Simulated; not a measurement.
**CHBF2O: Born-Oppenheimer dynamics**

Aim: follow CHBF2O for 20 steps with a Langevin thermostat (1000 K) and see how far bonds stretch and how energy moves between motion and potential.

Program: an electronic-structure code, Gaussian basis. Level of theory: BLYP/6-31G* with D3(BJ) dispersion. These are calculated values, not measurements.

### 1 The relaxed structure

The geometry comes from an earlier relaxation with PBE0-D4 in a triple-zeta def2 set; it is a stationary point.

6 atoms, charge 0, spin multiplicity 1.

Atoms are counted from 1 here; the program's logs count them from 0.

Bond lengths: O1–C2 1.205 Å, C2–B3 1.607 Å, C2–H6 1.113 Å, B3–F4 1.307 Å, B3–F5 1.314 Å. Angles: O1–C2–B3 121.7°, O1–C2–H6 120.2°, B3–C2–H6 118.2°, C2–B3–F4 121.2°, C2–B3–F5 119.8°, F4–B3–F5 119.1°.

### 2 The run

Contents of in.yaml:

```yaml
crystal:
  periodic: [false, false, false]
  atoms:
    - {symbol: O, position_ang: [-0.202463, -0.978985, 1.477662]}
    - {symbol: C, position_ang: [-0.006322, 0.013417, 0.823613]}
    - {symbol: B, position_ang: [0.020507, -0.026357, -0.782401]}
    - {symbol: F, position_ang: [-0.174752, -1.141813, -1.434295]}
    - {symbol: F, position_ang: [0.242339, 1.078745, -1.458659]}
    - {symbol: H, position_ang: [0.162792, 0.990993, 1.327781]}
basis:
  gaussian: {orbitals: "6-31G*"}
hamiltonian: {xc: {name: BLYP}, dispersion: d3bj}
md: {timestep: 2 fs, n_steps: 20, ensemble: nvt_langevin, temperature: 1000, initial_velocities: maxwell_boltzmann, friction: 0.01, seed: 235}
```

Run with:

```
$ dft run in.yaml --threads 2 --pin off --events-out ev --progress --plain --max-ram 4352MiB
```

The program printed:

```text
Functional definition: BLYP
  name "BLYP"
  cite "Becke, Phys. Rev. A 38, 3098 (1988) doi:10.1103/PhysRevA.38.3098"
  cite "Lee, Yang & Parr, Phys. Rev. B 37, 785 (1988) doi:10.1103/PhysRevB.37.785"
  parameter beta = 0.0042
  parameter a = 0.04918
  parameter b = 0.132
  parameter c = 0.2533
  parameter d = 0.349
  exchange = b88_x(beta = beta)
  correlation = lyp_c(a = a, b = b, c = c, d = d)
735 factors; their error is unknown
mean field evaluation 1: about -9206.1711 eV, gradient 5.4e1 eV
mean field evaluation 2: about -9186.0603 eV, gradient 1.2e2 eV
mean field evaluation 4: about -9211.0693 eV, gradient 6.5e0 eV
mean field evaluation 8: about -9211.1387 eV, gradient 1.4e-1 eV
mean field evaluation 16: about -9211.0850 eV, gradient 7.5e-5 eV
mean field -9211.08498834 eV, -338.5011298237 hartree, gradient 9.4e-6 eV, S^2 0.000000; 0 other end points of the search recorded, 0 dependent functions left out
the calculation of the forces begins
reference -9211.08519382 eV, -338.5011373750 hartree; 19, 19 occupied and 58, 58 virtual orbitals, 735 factors
md step     0: t =     0.00 fs  T =   833.3 K  F+E_penalty+E_count = -9211.25572279 eV  E_kin = 0.646300 eV  (27 SCF iters)
these checks for a lower state are left out or cut short: starts, cluster_reference, orbital_swaps, neighbouring_geometries, increment
735 factors; their error is unknown
mean field -9211.06506765 eV, -338.5003977520 hartree, gradient 1.0e-5 eV, S^2 0.000000; 0 other end points of the search recorded, 0 dependent functions left out
the calculation of the forces begins
reference -9211.06526996 eV, -338.5004051868 hartree; 19, 19 occupied and 58, 58 virtual orbitals, 735 factors
md step     1: t =     2.00 fs  T =   886.7 K  F+E_penalty+E_count = -9211.23512110 eV  E_kin = 0.687707 eV  (31 SCF iters, 5 dispersion substeps)
these checks for a lower state are left out or cut short: starts, cluster_reference, orbital_swaps, neighbouring_geometries, increment
735 factors; their error is unknown
mean field evaluation 32: about -9210.9467 eV, gradient 1.3e-5 eV
mean field -9210.94669617 eV, -338.4960476802 hartree, gradient 1.3e-5 eV, S^2 0.000000; 0 other end points of the search recorded, 0 dependent functions left out
the calculation of the forces begins
reference -9210.94689831 eV, -338.4960551089 hartree; 19, 19 occupied and 58, 58 virtual orbitals, 735 factors
md step     2: t =     4.00 fs  T =   718.6 K  F+E_penalty+E_count = -9211.11582557 eV  E_kin = 0.557282 eV  (31 SCF iters, 5 dispersion substeps)
these checks for a lower state are left out or cut short: starts, cluster_reference, orbital_swaps, neighbouring_geometries, increment
735 factors; their error is unknown
mean field -9210.81296227 eV, -338.4911330503 hartree, gradient 1.0e-5 eV, S^2 0.000000; 0 other end points of the search recorded, 0 dependent functions left out
the calculation of the forces begins
reference -9210.81316593 eV, -338.4911405346 hartree; 19, 19 occupied and 58, 58 virtual orbitals, 735 factors
md step     3: t =     6.00 fs  T =   555.3 K  F+E_penalty+E_count = -9210.98135375 eV  E_kin = 0.430679 eV  (32 SCF iters, 5 dispersion substeps)
these checks for a lower state are left out or cut short: starts, cluster_reference, orbital_swaps, neighbouring_geometries, increment
735 factors; their error is unknown
mean field -9210.83283385 eV, -338.4918633171 hartree, gradient 1.1e-5 eV, S^2 0.000000; 0 other end points of the search recorded, 0 dependent functions left out
the calculation of the forces begins
reference -9210.83303776 eV, -338.4918708108 hartree; 19, 19 occupied and 58, 58 virtual orbitals, 735 factors
md step     4: t =     8.00 fs  T =   716.7 K  F+E_penalty+E_count = -9211.00116583 eV  E_kin = 0.555819 eV  (31 SCF iters, 5 dispersion substeps)
these checks for a lower state are left out or cut short: starts, cluster_reference, orbital_swaps, neighbouring_geometries, increment
735 factors; their error is unknown
mean field -9210.93482572 eV, -338.4956114494 hartree, gradient 1.5e-5 eV, S^2 0.000000; 0 other end points of the search recorded, 0 dependent functions left out
the calculation of the forces begins
reference -9210.93502853 eV, -338.4956189025 hartree; 19, 19 occupied and 58, 58 virtual orbitals, 735 factors
md step     5: t =    10.00 fs  T =   835.5 K  F+E_penalty+E_count = -9211.10382534 eV  E_kin = 0.647998 eV  (31 SCF iters, 5 dispersion substeps)
these checks for a lower state are left out or cut short: starts, cluster_reference, orbital_swaps, neighbouring_geometries, increment
735 factors; their error is unknown
mean field -9210.90859023 eV, -338.4946473128 hartree, gradient 1.5e-5 eV, S^2 0.000000; 0 other end points of the search recorded, 0 dependent functions left out
the calculation of the forces begins
reference -9210.90879313 eV, -338.4946547692 hartree; 19, 19 occupied and 58, 58 virtual orbitals, 735 factors
md step     6: t =    12.00 fs  T =   918.8 K  F+E_penalty+E_count = -9211.07848524 eV  E_kin = 0.712599 eV  (31 SCF iters, 5 dispersion substeps)
these checks for a lower state are left out or cut short: starts, cluster_reference, orbital_swaps, neighbouring_geometries, increment
735 factors; their error is unknown
mean field evaluation 64: about -9210.7742 eV, gradient 2.3e-4 eV
mean field -9210.77417854 eV, -338.4897077743 hartree, gradient 1.4e-5 eV, S^2 0.000000; 0 other end points of the search recorded, 0 dependent functions left out
the calculation of the forces begins
reference -9210.77438348 eV, -338.4897153056 hartree; 19, 19 occupied and 58, 58 virtual orbitals, 735 factors
md step     7: t =    14.00 fs  T =   763.5 K  F+E_penalty+E_count = -9210.94464565 eV  E_kin = 0.592127 eV  (31 SCF iters, 5 dispersion substeps)
these checks for a lower state are left out or cut short: starts, cluster_reference, orbital_swaps, neighbouring_geometries, increment
735 factors; their error is unknown
mean field -9210.68195007 eV, -338.4863184405 hartree, gradient 9.7e-6 eV, S^2 0.000000; 0 other end points of the search recorded, 0 dependent functions left out
the calculation of the forces begins
reference -9210.68215648 eV, -338.4863260260 hartree; 19, 19 occupied and 58, 58 virtual orbitals, 735 factors
md step     8: t =    16.00 fs  T =   695.0 K  F+E_penalty+E_count = -9210.85274525 eV  E_kin = 0.539016 eV  (32 SCF iters, 5 dispersion substeps)
these checks for a lower state are left out or cut short: starts, cluster_reference, orbital_swaps, neighbouring_geometries, increment
735 factors; their error is unknown
mean field -9210.83638330 eV, -338.4919937570 hartree, gradient 9.0e-6 eV, S^2 0.000000; 0 other end points of the search recorded, 0 dependent functions left out
the calculation of the forces begins
reference -9210.83658985 eV, -338.4920013478 hartree; 19, 19 occupied and 58, 58 virtual orbitals, 735 factors
md step     9: t =    18.00 fs  T =   739.2 K  F+E_penalty+E_count = -9211.00738142 eV  E_kin = 0.573265 eV  (32 SCF iters, 5 dispersion substeps)
these checks for a lower state are left out or cut short: starts, cluster_reference, orbital_swaps, neighbouring_geometries, increment
735 factors; their error is unknown
mean field -9211.00048857 eV, -338.4980245146 hartree, gradient 1.9e-5 eV, S^2 0.000000; 0 other end points of the search recorded, 0 dependent functions left out
the calculation of the forces begins
reference -9211.00069319 eV, -338.4980320342 hartree; 19, 19 occupied and 58, 58 virtual orbitals, 735 factors
md step    10: t =    20.00 fs  T =   840.9 K  F+E_penalty+E_count = -9211.17166182 eV  E_kin = 0.652138 eV  (30 SCF iters, 5 dispersion substeps)
these checks for a lower state are left out or cut short: starts, cluster_reference, orbital_swaps, neighbouring_geometries, increment
735 factors; their error is unknown
mean field -9210.94643669 eV, -338.4960381445 hartree, gradient 2.5e-5 eV, S^2 0.000000; 0 other end points of the search recorded, 0 dependent functions left out
the calculation of the forces begins
reference -9210.94663795 eV, -338.4960455409 hartree; 19, 19 occupied and 58, 58 virtual orbitals, 735 factors
md step    11: t =    22.00 fs  T =   776.9 K  F+E_penalty+E_count = -9211.11785340 eV  E_kin = 0.602502 eV  (29 SCF iters, 5 dispersion substeps)
these checks for a lower state are left out or cut short: starts, cluster_reference, orbital_swaps, neighbouring_geometries, increment
735 factors; their error is unknown
mean field evaluation 96: about -9210.7786 eV, gradient 3.9e0 eV
mean field -9210.77874789 eV, -338.4898756948 hartree, gradient 2.5e-5 eV, S^2 0.000000; 0 other end points of the search recorded, 0 dependent functions left out
the calculation of the forces begins
reference -9210.77894685 eV, -338.4898830065 hartree; 19, 19 occupied and 58, 58 virtual orbitals, 735 factors
md step    12: t =    24.00 fs  T =   650.5 K  F+E_penalty+E_count = -9210.95035280 eV  E_kin = 0.504465 eV  (30 SCF iters, 5 dispersion substeps)
these checks for a lower state are left out or cut short: starts, cluster_reference, orbital_swaps, neighbouring_geometries, increment
735 factors; their error is unknown
mean field -9210.68432201 eV, -338.4864056077 hartree, gradient 2.5e-5 eV, S^2 0.000000; 0 other end points of the search recorded, 0 dependent functions left out
the calculation of the forces begins
reference -9210.68452094 eV, -338.4864129185 hartree; 19, 19 occupied and 58, 58 virtual orbitals, 735 factors
md step    13: t =    26.00 fs  T =   626.1 K  F+E_penalty+E_count = -9210.85595600 eV  E_kin = 0.485558 eV  (30 SCF iters, 5 dispersion substeps)
these checks for a lower state are left out or cut short: starts, cluster_reference, orbital_swaps, neighbouring_geometries, increment
735 factors; their error is unknown
mean field -9210.71385419 eV, -338.4874908955 hartree, gradient 7.8e-6 eV, S^2 0.000000; 0 other end points of the search recorded, 0 dependent functions left out
the calculation of the forces begins
reference -9210.71405572 eV, -338.4874983014 hartree; 19, 19 occupied and 58, 58 virtual orbitals, 735 factors
md step    14: t =    28.00 fs  T =   694.1 K  F+E_penalty+E_count = -9210.88545505 eV  E_kin = 0.538345 eV  (32 SCF iters, 5 dispersion substeps)
these checks for a lower state are left out or cut short: starts, cluster_reference, orbital_swaps, neighbouring_geometries, increment
735 factors; their error is unknown
mean field -9210.83651598 eV, -338.4919986329 hartree, gradient 1.2e-5 eV, S^2 0.000000; 0 other end points of the search recorded, 0 dependent functions left out
the calculation of the forces begins
reference -9210.83672015 eV, -338.4920061360 hartree; 19, 19 occupied and 58, 58 virtual orbitals, 735 factors
md step    15: t =    30.00 fs  T =   808.0 K  F+E_penalty+E_count = -9211.00831276 eV  E_kin = 0.626624 eV  (31 SCF iters, 5 dispersion substeps)
these checks for a lower state are left out or cut short: starts, cluster_reference, orbital_swaps, neighbouring_geometries, increment
735 factors; their error is unknown
mean field evaluation 128: about -9210.9022 eV, gradient 1.7e-3 eV
mean field -9210.90219003 eV, -338.4944121097 hartree, gradient 1.4e-5 eV, S^2 0.000000; 0 other end points of the search recorded, 0 dependent functions left out
the calculation of the forces begins
reference -9210.90239609 eV, -338.4944196823 hartree; 19, 19 occupied and 58, 58 virtual orbitals, 735 factors
md step    16: t =    32.00 fs  T =   790.6 K  F+E_penalty+E_count = -9211.07431810 eV  E_kin = 0.613149 eV  (31 SCF iters, 5 dispersion substeps)
these checks for a lower state are left out or cut short: starts, cluster_reference, orbital_swaps, neighbouring_geometries, increment
735 factors; their error is unknown
mean field -9210.76619552 eV, -338.4894144037 hartree, gradient 1.2e-5 eV, S^2 0.000000; 0 other end points of the search recorded, 0 dependent functions left out
the calculation of the forces begins
reference -9210.76640321 eV, -338.4894220363 hartree; 19, 19 occupied and 58, 58 virtual orbitals, 735 factors
735 factors; their error is unknown
mean field -9210.76619552 eV, -338.4894144037 hartree, gradient 1.9e-5 eV, S^2 0.000000; 1 other end points of the search recorded, 0 dependent functions left out
the calculation of the forces begins
reference -9210.76640321 eV, -338.4894220363 hartree; 19, 19 occupied and 58, 58 virtual orbitals, 735 factors
md step    17: t =    34.00 fs  T =   643.3 K  F+E_penalty+E_count = -9210.93852182 eV  E_kin = 0.498948 eV  (29 SCF iters, 5 dispersion substeps)
these checks for a lower state are left out or cut short: starts, cluster_reference, orbital_swaps, neighbouring_geometries, increment
735 factors; their error is unknown
mean field evaluation 160: about -9210.6998 eV, gradient 3.5e-2 eV
mean field -9210.64736132 eV, -338.4850473275 hartree, gradient 1.1e-5 eV, S^2 0.000000; 0 other end points of the search recorded, 0 dependent functions left out
the calculation of the forces begins
reference -9210.64756942 eV, -338.4850549751 hartree; 19, 19 occupied and 58, 58 virtual orbitals, 735 factors
md step    18: t =    36.00 fs  T =   455.8 K  F+E_penalty+E_count = -9210.81964546 eV  E_kin = 0.353509 eV  (31 SCF iters, 5 dispersion substeps)
these checks for a lower state are left out or cut short: starts, cluster_reference, orbital_swaps, neighbouring_geometries, increment
735 factors; their error is unknown
mean field -9210.79570530 eV, -338.4904988684 hartree, gradient 9.0e-6 eV, S^2 0.000000; 0 other end points of the search recorded, 0 dependent functions left out
the calculation of the forces begins
reference -9210.79591263 eV, -338.4905064875 hartree; 19, 19 occupied and 58, 58 virtual orbitals, 735 factors
md step    19: t =    38.00 fs  T =   693.7 K  F+E_penalty+E_count = -9210.96760987 eV  E_kin = 0.537986 eV  (31 SCF iters, 5 dispersion substeps)
these checks for a lower state are left out or cut short: starts, cluster_reference, orbital_swaps, neighbouring_geometries, increment
735 factors; their error is unknown
mean field -9210.96620103 eV, -338.4967644709 hartree, gradient 7.7e-6 eV, S^2 0.000000; 0 other end points of the search recorded, 0 dependent functions left out
the calculation of the forces begins
reference -9210.96640662 eV, -338.4967720259 hartree; 19, 19 occupied and 58, 58 virtual orbitals, 735 factors
735 factors; their error is unknown
mean field evaluation 192: about -9210.9661 eV, gradient 2.3e-1 eV
mean field -9210.96620103 eV, -338.4967644709 hartree, gradient 1.6e-5 eV, S^2 0.000000; 1 other end points of the search recorded, 0 dependent functions left out
the calculation of the forces begins
reference -9210.96640662 eV, -338.4967720259 hartree; 19, 19 occupied and 58, 58 virtual orbitals, 735 factors
md step    20: t =    40.00 fs  T =   699.3 K  F+E_penalty+E_count = -9211.13764403 eV  E_kin = 0.542321 eV  (29 SCF iters, 5 dispersion substeps)
Total energy: -9211.13784961 eV, -338.5030724399 hartree
Atom 0 at    -0.438392    -1.089756     1.235752 Å, force    -0.573082    -0.859541     1.205433 eV/Å
Atom 1 at     0.181573    -0.120599     0.853636 Å, force     1.073657     1.152252    -1.417599 eV/Å
Atom 2 at     0.097522     0.184320    -0.744335 Å, force     0.311704     0.385370     1.305068 eV/Å
Atom 3 at    -0.056989    -0.898873    -1.465056 Å, force    -0.190822    -0.229557    -1.061128 eV/Å
Atom 4 at     0.234530     1.406440    -1.255113 Å, force    -0.090001    -0.164120    -0.305929 eV/Å
Atom 5 at     0.917335     0.489457     1.481216 Å, force    -0.531455    -0.284404     0.274155 eV/Å
Dipole moment:     0.186856     0.279681    -0.059795 e Å
```

Wall time 8.5 s (2 threads of AMD EPYC 9R45, shared host).

### 3 The trajectory

Step by step, with energies from the first frame:

```csv
time (fs),T (K),potential (meV),O1–C2 (Å)
0.0,833,0.0,1.205
2.0,887,20.6,1.251
4.0,719,139.9,1.290
6.0,555,274.4,1.307
8.0,717,254.6,1.298
10.0,836,151.9,1.267
12.0,919,177.2,1.221
14.0,763,311.1,1.175
16.0,695,403.0,1.156
18.0,739,248.3,1.177
20.0,841,84.1,1.224
22.0,777,137.9,1.275
24.0,650,305.4,1.314
26.0,626,399.8,1.330
28.0,694,370.3,1.318
30.0,808,247.4,1.280
32.0,791,181.4,1.227
34.0,643,317.2,1.179
36.0,456,436.1,1.159
38.0,694,288.1,1.175
40.0,699,118.1,1.212
```

Positions (Å) and forces (eV/Å) at 40.0 fs:

```xyz
6

O    -0.438   -1.090    1.236   -0.573   -0.860    1.205
C     0.182   -0.121    0.854    1.074    1.152   -1.418
B     0.098    0.184   -0.744    0.312    0.385    1.305
F    -0.057   -0.899   -1.465   -0.191   -0.230   -1.061
F     0.235    1.406   -1.255   -0.090   -0.164   -0.306
H     0.917    0.489    1.481   -0.531   -0.284    0.274
```

### 4 Outcome

| quantity | value |
| --- | --- |
| length | 20 steps of 2.0 fs |
| temperature, first and last frame | 833, 699 K |
| temperature, second half | mean 698 K, from 456 to 841 K |
| swing of the potential | 436 meV |
| range of O1–C2 | 1.156 to 1.330 Å |

In words: The first value differs from the one set because the log counts other degrees of freedom than the draw of velocities did. O1–C2 swings most, by 0.17 Å; no bond breaks. A run of 40 fs gives no averages.
